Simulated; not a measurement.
# HfRu: trial inputs, part 2 of 2

Aim: change settings of a sound input for HfRu at random, sound and unsound, see how each run ends, and step back from each failure until it runs.

DFT PBE, scalar-relativistic, plane waves, PAW for the reference; the trials change it, as their inputs show. The steps go on from the part before.

These settings were drawn at random to show what each does; none of the numbers is a converged property of the crystal.

The input of step 2, to which the differences refer:

```yaml
crystal:
  lattice:
    - [3.225, 0.0, 0.0]
    - [0.0, 3.225, 0.0]
    - [0.0, 0.0, 3.225]
  atoms:
    - { symbol: Hf, position: [0.0, 0.0, 0.0] }
    - { symbol: Ru, position: [0.5, 0.5, 0.5] }
basis:
  ecutwfc: 420
kpoints:
  mp_grid: { grid: [4, 4, 4] }
hamiltonian:
  xc: pbe
scf:
  occupations: { method: gaussian, width: 0.1 }
output:
  forces: true
  stress: true
  eigenvalues: true
```

## Step 7: Trial 5

File input.yaml:

```yaml
crystal:
  lattice:
    - [2.928804107, 0.0, 0.0]
    - [0.0, 2.928804107, 0.0]
    - [0.0, 0.0, 2.928804107]
  atoms:
    - { symbol: Hf, position: [0.0, 0.0, 0.0] }
    - { symbol: Ru, position: [0.5, 0.5, 0.5] }
basis:
  ecutwfc: 420
kpoints:
  mp_grid: { grid: [2, 2, 2] }
  band_path: { path: [[0, 0, 0], [0.5, 0, 0], [0.5, 0.5, 0.5]], npoints: 4 }
hamiltonian:
  xc: pbe
scf:
  occupations: { method: cold, width: 0.072 }
  lower_state_search: "off"
  n_extra_bands: 0
  max_iter: 75
output:
  forces: true
  stress: true
  eigenvalues: true
```

The run is started by

```
> dft run input.yaml --threads 1 --pin off --max-ram 1331MiB --backend cpu --events-out ev --progress --plain --runs-dir out
```

Output:

```text
Error: inconsistent input (scf.n_extra_bands, scf.occupations.method): n_bands = 21 leaves no empty band above the 21 bands per channel that the deck's 42 electrons occupy, and the occupations search for the Fermi level (a smearing at a finite width, or tetrahedra): a level found among occupied bands alone can fill a metal as an insulator; raise scf.n_extra_bands until at least 22 bands are solved (omitted, it auto-derives to 26) (see scf.n_extra_bands in the input reference)
```

Wall time 0.29 s (1 thread, shared host); peak memory 0.09 GiB.

The program refuses the input.

## Step 8: Trial 5, with the band count set back

Edit input.yaml of step 7 so:

```diff
@@ -18,3 +18,2 @@
   lower_state_search: "off"
-  n_extra_bands: 0
   max_iter: 75
```

The run is started by

```
> dft run input.yaml --threads 1 --pin off --max-ram 1331MiB --backend cpu --events-out ev --progress --plain --runs-dir out
```

Output (excerpt; [...] marks lines left out):

```text
Warning: RAYON_NUM_THREADS=1 ignored (pool sized by the plan → 1); use --threads N
[...]
Pseudopotentials: kind: paw
Pseudopotential: Hf, paw, valence charge 26, recommended cutoff 420 eV (normal), Hf.paw
Pseudopotential: Ru, paw, valence charge 16, recommended cutoff 420 eV (normal), Ru.paw
Functional definition: PBE
[...]
Crystal: 2 atoms, lattice volume = 25.123 Å³
Basis set: ecut = 420 eV, 461 PW (Γ), exchange–correlation on 40×40×40 points (8 copies of the dense FFT grid, shifted against one another)
Bands: 26, of which v1, the nominal top of the filled ones, is band 21 counted from 1 (20 counted from 0)
Symmetry: 48 space group operations
Space group: Pm-3m (ITA 221), of the structure as read, at distance tolerance 2.9e-5 Å
k-points: 4 of 8
[...]
SCF iter   1: F=—  HF=-21597.911172 eV  |F-HF|=—  |Δ(HF+E_count)|=         —  Δρ=3.89e-2  dr2=2.86e-1  ethr=1.77e-3  ⟨swp⟩=5.2  Hψ=372  notcnv=0
[...]
Stability not checked: this state was not tested for a lower state beside it, because cold or Methfessel-Paxton smearing, or corrected tetrahedra, fill the levels in a way that the test cannot read (fill_not_monotonic; see scf.lower_state_search)
Free energy (F): -21597.843742 eV
[...]
E sigma→0 (E₀):  -21597.844557 eV
Entropy (-TS):   0.002445 eV (1.223 meV/atom)
Fermi energy:    32.318467 eV
Step filling:    the computed levels leave a gap of 0.1388 eV = 1.9 smearing widths at the electron count; against every level under it full and every level over it empty, smearing changes F+E_penalty+E_count by +4.166 meV and its σ→0 estimate by +3.351 meV
[...]
--- Forces (eV/Å), atoms counted from 1 ---
  atom   1  Hf    -0.00000000     0.00000000    -0.00000000
  atom   2  Ru    -0.00000000    -0.00000000     0.00000000
[...]
--- Stress (GPa, compression-positive) ---
      103.270272      -0.000000       0.000000
        0.000000     103.270272       0.000000
        0.000000       0.000000     103.270272
  P = ⅓ Tr σ = 103.2703 GPa (1032.703 kbar)
--- Band table (eV) ---
[... band rows left out ...]
[...]
```

Wall time 3.6 s (1 thread of an x86-64 CPU, shared host); peak memory 0.3 GiB.


## Step 9: Trial 6

File input.yaml:

```yaml
crystal:
  lattice:
    - [3.2569327698, 0.0, 0.0]
    - [0.0, 3.2569327698, 0.0]
    - [0.0, 0.0, 3.2569327698]
  atoms:
    - { symbol: Hf, position: [0.0, 0.0, 0.0], spin: 5.0 }
    - { symbol: Ru, position: [0.5, 0.5, 0.5], spin: 5.0 }
total_charge: -0.1
basis:
  ecutwfc: 420
  precision: mixed
kpoints:
  mp_grid: { grid: [2, 2, 2] }
hamiltonian:
  xc: pbe
scf:
  occupations: { method: cold, width: 0.065 }
  lower_state_search: "off"
  n_extra_bands: 8
  max_iter: 65
output:
  forces: true
  stress: false
  eigenvalues: true
  populations: true
magnetization:
  spin_polarized: true
```

The run is started by

```
> dft run input.yaml --threads 1 --pin off --max-ram 1331MiB --backend cpu --events-out ev --progress --plain --runs-dir out
```

Output:

```text
Error: YAML parse error: error: line 12 column 14: unknown variant `mixed`, expected one of auto, f64
  --> <input>:12:14
   |
10 | basis:
11 |   ecutwfc: 420
12 |   precision: mixed
   |              ^ unknown variant `mixed`, expected one of auto, f64
13 | kpoints:
14 |   mp_grid: { grid: [2, 2, 2] }
   |
```

It took 0.04 s on 1 thread, shared host; peak memory 0.05 GiB.

The program refuses the input.

## Step 10: Trial 6, with the grid and accuracy keys set back

Edit input.yaml of step 9 so:

```diff
@@ -11,3 +11,2 @@
   ecutwfc: 420
-  precision: mixed
 kpoints:
```

The run is started by

```
> dft run input.yaml --threads 1 --pin off --max-ram 1331MiB --backend cpu --events-out ev --progress --plain --runs-dir out
```

Output (excerpt; [...] marks lines left out):

```text
Warning: the band count 30 (scf.n_extra_bands) hosts the net moment |M| = 10.0000 μB (N_el = 42.1) but caps the reachable moment at 2·n_bands − N_el = 17.9000 μB, below the 32 bands that the automatic rule leaves for it — a moment growing past the seed, or the majority channel's smearing [...]
Warning: RAYON_NUM_THREADS=1 ignored (pool sized by the plan → 1); use --threads N
scf.n_extra_bands = 8 over 22 filled bands (N_el = 42.1): the run solves 30 bands
[...]
Pseudopotentials: kind: paw
Pseudopotential: Hf, paw, valence charge 26, recommended cutoff 420 eV (normal), Hf.paw
Pseudopotential: Ru, paw, valence charge 16, recommended cutoff 420 eV (normal), Ru.paw
Functional definition: PBE
[...]
Crystal: 2 atoms, lattice volume = 34.548 Å³
Basis set: ecut = 420 eV, 691 PW (Γ), exchange–correlation on 48×48×48 points (8 copies of the dense FFT grid, shifted against one another)
Bands: 30, of which v1, the nominal top of the filled ones, is band 21 counted from 1 (20 counted from 0)
Symmetry: 48 space group operations
[...]
this state was not tested for a lower state beside it, because cold or Methfessel-Paxton smearing, or corrected tetrahedra, fill the levels in a way that the test cannot read (fill_not_monotonic; see scf.lower_state_search)
SCF converged after 13 iterations
Magnetization: 0.8500 μB (21.4750 up, 20.6250 down)
Absolute magnetization: 0.9183 μB (∫|ρ↑−ρ↓|, with the PAW one-centre terms)
Spin contamination: 0.0059 ħ² per cell (⟨S²⟩ above its minimum at these occupations)
Per-site moments (μB) at R_I (Å): [(-0.005122418576802305, 1.1634919382892361), (0.8425422102207193, 1.1634919382892361)]
Free energy (F): -21597.779675 eV
[...]
E sigma→0 (E₀):  -21597.778510 eV
Entropy (-TS):   -0.003497 eV (-1.748 meV/atom)
Fermi energy:    22.871381 eV
[...]
--- Forces (eV/Å), atoms counted from 1 ---
  atom   1  Hf     0.00000000     0.00000000     0.00000000
  atom   2  Ru    -0.00000000     0.00000000     0.00000000
[...]
--- Band table (eV; the first three rows and the last of 8) ---
[...]
--- Löwdin populations: 2 sites ---
  site symbol       q [e]    m [muB]
     0     Hf     25.8818     0.0038
     1     Ru     16.1516     0.8514
  spilling = 0.001583 (of n_electrons = 42.100000)
```

It took 8.3 s on 1 thread of an x86-64 CPU, shared host; peak memory 0.31 GiB.

The run converges in 13 SCF iterations on 4 irreducible k-points: no gap on the mesh, cell moment 0.85 μB. It warns that the starting moments were lost; that the state wasn't tested for a lower one.

## Step 11: The trials side by side

This closing draws on all 2 parts.

| trial | keys drawn | first outcome | set back | last run, energy against the reference (per atom) | its CPU time |
| --- | --- | --- | --- | --- | --- |
| 1 | the structure, the dispersion correction, the k-points, the occupations, the task | converged | none | n/a | 2.2 s |
| 2 | the task, the functional | converged | none | n/a | 3.6 s |
| 3 | the structure, the search for lower states | converged | none | 0.00 meV | 2.1 s |
| 4 | the band count, the wavefunction cutoff, the SCF limits, the k-points, the occupations, the spin settings | converged | none | 78.2 meV | 3.1 s |
| 5 | the band count, the structure, the k-points, the occupations, the search for lower states, the task | refused | the band count | 1.80 eV | 2.1 s |
| 6 | the band count, the structure, the charge, the k-points, the occupations, the outputs asked, the search for lower states, the spin settings, the grid and accuracy keys | refused | the grid and accuracy keys | n/a | 3.5 s |

Of the 6 drawn inputs in this table 4 converged at once. Energies (at zero smearing) are compared only where functional, U, dispersion, potentials, charge, fields and number of atoms are the reference's. These settings were drawn at random to show what each does; none of the numbers is a converged property of the crystal.
